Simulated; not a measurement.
# C2H7BClGa: single points with varied inputs, part 2 of 2

Gaussian basis; the settings change from run to run. The steps go on from the part before.

## (7) r2SCAN0/6-31G*

Set apart from the defaults: charge -1, multiplicity 2.

The input, in.yaml:

```yaml
crystal:
  periodic: [false, false, false]
  atoms:
    - {symbol: B, position_ang: [-1.990803, 1.379009, 0.012530]}
    - {symbol: Ga, position_ang: [-0.019350, 1.072126, -0.553386]}
    - {symbol: C, position_ang: [1.200059, -0.145524, 0.492241]}
    - {symbol: C, position_ang: [0.693407, -1.530252, 0.189221]}
    - {symbol: Cl, position_ang: [0.015124, -1.555461, -1.507468]}
    - {symbol: H, position_ang: [-2.292723, 2.236197, 0.796341]}
    - {symbol: H, position_ang: [-2.899999, 0.724847, -0.413323]}
    - {symbol: H, position_ang: [0.667004, 1.890073, -1.713766]}
    - {symbol: H, position_ang: [1.179532, 0.033977, 1.569939]}
    - {symbol: H, position_ang: [2.225438, -0.019294, 0.141273]}
    - {symbol: H, position_ang: [1.443529, -2.320662, 0.198990]}
    - {symbol: H, position_ang: [-0.144218, -1.820335, 0.821509]}
basis:
  gaussian: {orbitals: "6-31G*"}
total_charge: -1
magnetization: {spin_polarized: true, initial_magnetization: 1}
hamiltonian: {xc: {name: r2SCAN0}}
output: {forces: true}
```

The run is started by

```bash
dft run in.yaml --threads 4 --pin off --events-out ev --progress --plain --max-ram 10444MiB
```

The log of the run (excerpt; [...] marks lines left out):

```text
Functional definition: r2SCAN0
  name "r2SCAN0"
  cite "Bursch, Neugebauer, Ehlert & Grimme, J. Chem. Phys. 156, 134105 (2022) doi:10.1063/5.0086040"
  cite "Furness, Kaplan, Ning, Perdew & Sun, J. Phys. Chem. Lett. 11, 8208 (2020) doi:10.1021/acs.jpclett.0c02405"
  cite "Furness, Kaplan, Ning, Perdew & Sun, J. Phys. Chem. Lett. 11, 9248 (2020) doi:10.1021/acs.jpclett.0c03077"
  parent r2scan
[...]
1129 factors; integrals over basis functions are off by at most 8.1e-4 eV
[...]
mean field -67751.85290916 eV, -2489.8346705564 hartree, gradient 5.6e-5 eV, S^2 0.756809; 2 other end points of the search recorded, 0 dependent functions left out
[...]
reference -67751.85292601 eV, -2489.8346711754 hartree; 37, 36 occupied and 76, 77 virtual orbitals, 1129 factors
Total energy: -67751.85292601 eV, -2489.8346711754 hartree
[...]
Atom 2 at     1.200059    -0.145524     0.492241 Å, force     0.586766    -0.234189    -0.077077 eV/Å
Atom 3 at     0.693407    -1.530252     0.189221 Å, force     0.248885     0.216736     0.430167 eV/Å
Atom 4 at     0.015124    -1.555461    -1.507468 Å, force    -0.052669    -0.363574    -0.497767 eV/Å
Atom 5 at    -2.292723     2.236197     0.796341 Å, force     0.003997     0.291367     0.245527 eV/Å
Atom 6 at    -2.899999     0.724847    -0.413323 Å, force    -0.208665    -0.252927    -0.159003 eV/Å
Atom 7 at     0.667004     1.890073    -1.713766 Å, force     0.737111     0.007169    -0.289323 eV/Å
Atom 8 at     1.179532     0.033977     1.569939 Å, force    -0.143337     0.066931    -0.071172 eV/Å
Atom 9 at     2.225438    -0.019294     0.141273 Å, force     0.191025    -0.210268     0.029241 eV/Å
Atom 10 at     1.443529    -2.320662     0.198990 Å, force    -0.003549    -0.092934    -0.049240 eV/Å
Atom 11 at    -0.144218    -1.820335     0.821509 Å, force    -0.025492     0.126781    -0.028144 eV/Å
Dipole moment:     1.294172    -1.094333     0.084640 e Å
```

Wall time 8 s (4 threads of Arm Neoverse V2, shared host).

Largest force 2.142 eV/Å, ⟨S²⟩ 0.757.

## (8) B2PLYP/pcseg-2

Options: charge -1, multiplicity 2, a point charge of -1.00 e beside it.

Edit in.yaml of step 7 so:

```diff
@@ -16,6 +16,6 @@
 basis:
-  gaussian: {orbitals: "6-31G*"}
+  gaussian: {orbitals: pcseg-2, point_charges: [{charge: -1.00, position_ang: [5.596, -0.368, -0.030]}]}
 total_charge: -1
 magnetization: {spin_polarized: true, initial_magnetization: 1}
-hamiltonian: {xc: {name: r2SCAN0}}
+hamiltonian: {xc: {name: B2PLYP}}
 output: {forces: true}
```

Same command.

The log of the run (excerpt; [...] marks lines left out):

```text
Functional definition: B2PLYP
  name "B2PLYP"
  cite "Grimme, J. Chem. Phys. 124, 034108 (2006) doi:10.1063/1.2148954"
  cite "Becke, Phys. Rev. A 38, 3098 (1988) doi:10.1103/PhysRevA.38.3098"
  cite "Lee, Yang & Parr, Phys. Rev. B 37, 785 (1988) doi:10.1103/PhysRevB.37.785"
[...]
1580 factors; integrals over basis functions are off by at most 1.0e-3 eV
[...]
mean field -67740.07131888 eV, -2489.4017050994 hartree, gradient 9.0e-6 eV, S^2 0.754637; 2 other end points of the search recorded, 0 dependent functions left out
17 core orbitals not correlated: weight in the atoms' cores, before any rotation towards them, 1.000 or more for the frozen orbitals, at most 0.000 for the correlated occupied ones
reference -67740.07152190 eV, -2489.4017125603 hartree; 20, 19 occupied and 228, 229 virtual orbitals, 1580 factors
second order -27.12298362 eV of doubles, -0.00000000 eV of singles
[...]
Atom 2 at     1.200059    -0.145524     0.492241 Å, force     0.636884    -0.069233    -0.129572 eV/Å
Atom 3 at     0.693407    -1.530252     0.189221 Å, force     0.270059    -0.047922     0.628206 eV/Å
Atom 4 at     0.015124    -1.555461    -1.507468 Å, force    -0.163779    -0.379938    -0.592920 eV/Å
Atom 5 at    -2.292723     2.236197     0.796341 Å, force    -0.013340     0.227385     0.172545 eV/Å
Atom 6 at    -2.899999     0.724847    -0.413323 Å, force    -0.170052    -0.174388    -0.112968 eV/Å
Atom 7 at     0.667004     1.890073    -1.713766 Å, force     0.486672     0.057428    -0.277773 eV/Å
Atom 8 at     1.179532     0.033977     1.569939 Å, force    -0.119754     0.015090    -0.108526 eV/Å
Atom 9 at     2.225438    -0.019294     0.141273 Å, force     0.026911    -0.207456     0.124892 eV/Å
Atom 10 at     1.443529    -2.320662     0.198990 Å, force    -0.033824     0.082056    -0.068628 eV/Å
Atom 11 at    -0.144218    -1.820335     0.821509 Å, force    -0.001505     0.111201    -0.090175 eV/Å
Dipole moment:     1.881135    -1.170116     0.013068 e Å
```

It took 45 s on 4 threads of Arm Neoverse V2, shared host; peak memory 1.4 GiB.

Largest force 1.431 eV/Å, ⟨S²⟩ 0.755.

## (9) r2SCAN50/def2-mTZVP

Set apart from the defaults: density fitting with cc-pVTZ-jkfit, D3(BJ) with three-body dispersion, the search for lower states set to full.

Edit in.yaml of step 8 so:

```diff
@@ -16,6 +16,5 @@
 basis:
-  gaussian: {orbitals: pcseg-2, point_charges: [{charge: -1.00, position_ang: [5.596, -0.368, -0.030]}]}
-total_charge: -1
-magnetization: {spin_polarized: true, initial_magnetization: 1}
-hamiltonian: {xc: {name: B2PLYP}}
+  gaussian: {orbitals: def2-mTZVP, fitting: {mean_field: cc-pVTZ-jkfit}}
+hamiltonian: {xc: {name: r2SCAN50}, dispersion: d3bjatm}
+scf: {lower_state_search: full}
 output: {forces: true}
```

The command is unchanged.

The log of the run (excerpt; [...] marks lines left out):

```text
Functional definition: r2SCAN50
  name "r2SCAN50"
  cite "Bursch, Neugebauer, Ehlert & Grimme, J. Chem. Phys. 156, 134105 (2022) doi:10.1063/5.0086040"
  cite "Furness, Kaplan, Ning, Perdew & Sun, J. Phys. Chem. Lett. 11, 8208 (2020) doi:10.1021/acs.jpclett.0c02405"
  cite "Furness, Kaplan, Ning, Perdew & Sun, J. Phys. Chem. Lett. 11, 9248 (2020) doi:10.1021/acs.jpclett.0c03077"
  parent r2scan
[...]
775 factors; integrals over basis functions are off by at most 2.5e-1 eV
[...]
mean field -67759.86014609 eV, -2490.1289310858 hartree, gradient 4.8e-5 eV, S^2 0.000000; 0 other end points of the search recorded, 0 dependent functions left out
[...]
reference -67759.86015510 eV, -2490.1289314173 hartree; 36, 36 occupied and 100, 100 virtual orbitals, 775 factors
Total energy: -67759.96449797 eV, -2490.1327659467 hartree
[...]
Atom 2 at     1.200059    -0.145524     0.492241 Å, force    -0.005294     0.062805    -0.002147 eV/Å
Atom 3 at     0.693407    -1.530252     0.189221 Å, force     0.095799    -0.163794     0.290840 eV/Å
Atom 4 at     0.015124    -1.555461    -1.507468 Å, force    -0.013396     0.012808    -0.048269 eV/Å
Atom 5 at    -2.292723     2.236197     0.796341 Å, force     0.052096    -0.193327    -0.176911 eV/Å
Atom 6 at    -2.899999     0.724847    -0.413323 Å, force     0.194714     0.151129     0.100511 eV/Å
Atom 7 at     0.667004     1.890073    -1.713766 Å, force    -0.065257    -0.062945     0.091666 eV/Å
Atom 8 at     1.179532     0.033977     1.569939 Å, force     0.033830    -0.090886    -0.289832 eV/Å
Atom 9 at     2.225438    -0.019294     0.141273 Å, force    -0.278537    -0.072527     0.118541 eV/Å
Atom 10 at     1.443529    -2.320662     0.198990 Å, force    -0.249450     0.262443     0.020706 eV/Å
Atom 11 at    -0.144218    -1.820335     0.821509 Å, force     0.287484     0.100200    -0.189584 eV/Å
Dipole moment:     0.135472    -0.154541     0.431290 e Å
```

It took 3.5 s on 4 threads of Arm Neoverse V2, shared host.

Largest force 0.363 eV/Å, dipole 2.29 D.

## (10) All runs side by side

```csv
level,charge,multiplicity,geometry,functions,energy (eV),time
SPW92/cc-pVTZ-DK,0,1,relaxed,265,-68167.062,1.8 s
MP2/6-31G,0,1,"scaled, point charge",83,-67679.464,0.4 s
B2PLYP/cc-pVDZ,0,1,relaxed,122,-67744.268,6.5 s
CAM-B3LYP/aug-cc-pVDZ,0,1,relaxed,195,-67765.171,5.5 s
wB97X/x2c-TZVPPall,0,1,scaled,281,-68320.490,14 s
r2SCAN0/6-31G*,-1,2,relaxed,113,-67751.853,8 s
B2PLYP/pcseg-2,-1,2,"relaxed, point charge",265,-67747.395,45 s
r2SCAN50/def2-mTZVP,0,1,relaxed,136,-67759.964,3.5 s
```

## (11) Summary of results

The summary covers parts 1 to 2.

| quantity | value |
| --- | --- |
| runs | 8 |
| quickest | MP2/6-31G, 0.4 s |
| slowest | B2PLYP/pcseg-2, 45 s |
| spread of total energies, same state and geometry | 422.8 eV |
| dipole, same state and geometry | 2.16 to 2.29 D |

B2PLYP/pcseg-2 took 111 times as long as MP2/6-31G. The jobs differ in tasks and options as well as level. Total energies at one charge and spin differ by 423 eV between levels, so only differences within one level mean anything. Some of these runs are scalar-relativistic and others not, which shifts the totals of all-electron atoms past neon by several eV an atom and more; core potentials, where a basis has them, take the core out of the total altogether. At the PBE0-D4/def2-TZVP geometry and in the same state, the sound runs without point charges leave forces up to 0.55 eV/Å (B2PLYP/cc-pVDZ), against 3.3 eV/Å where the atoms were moved.
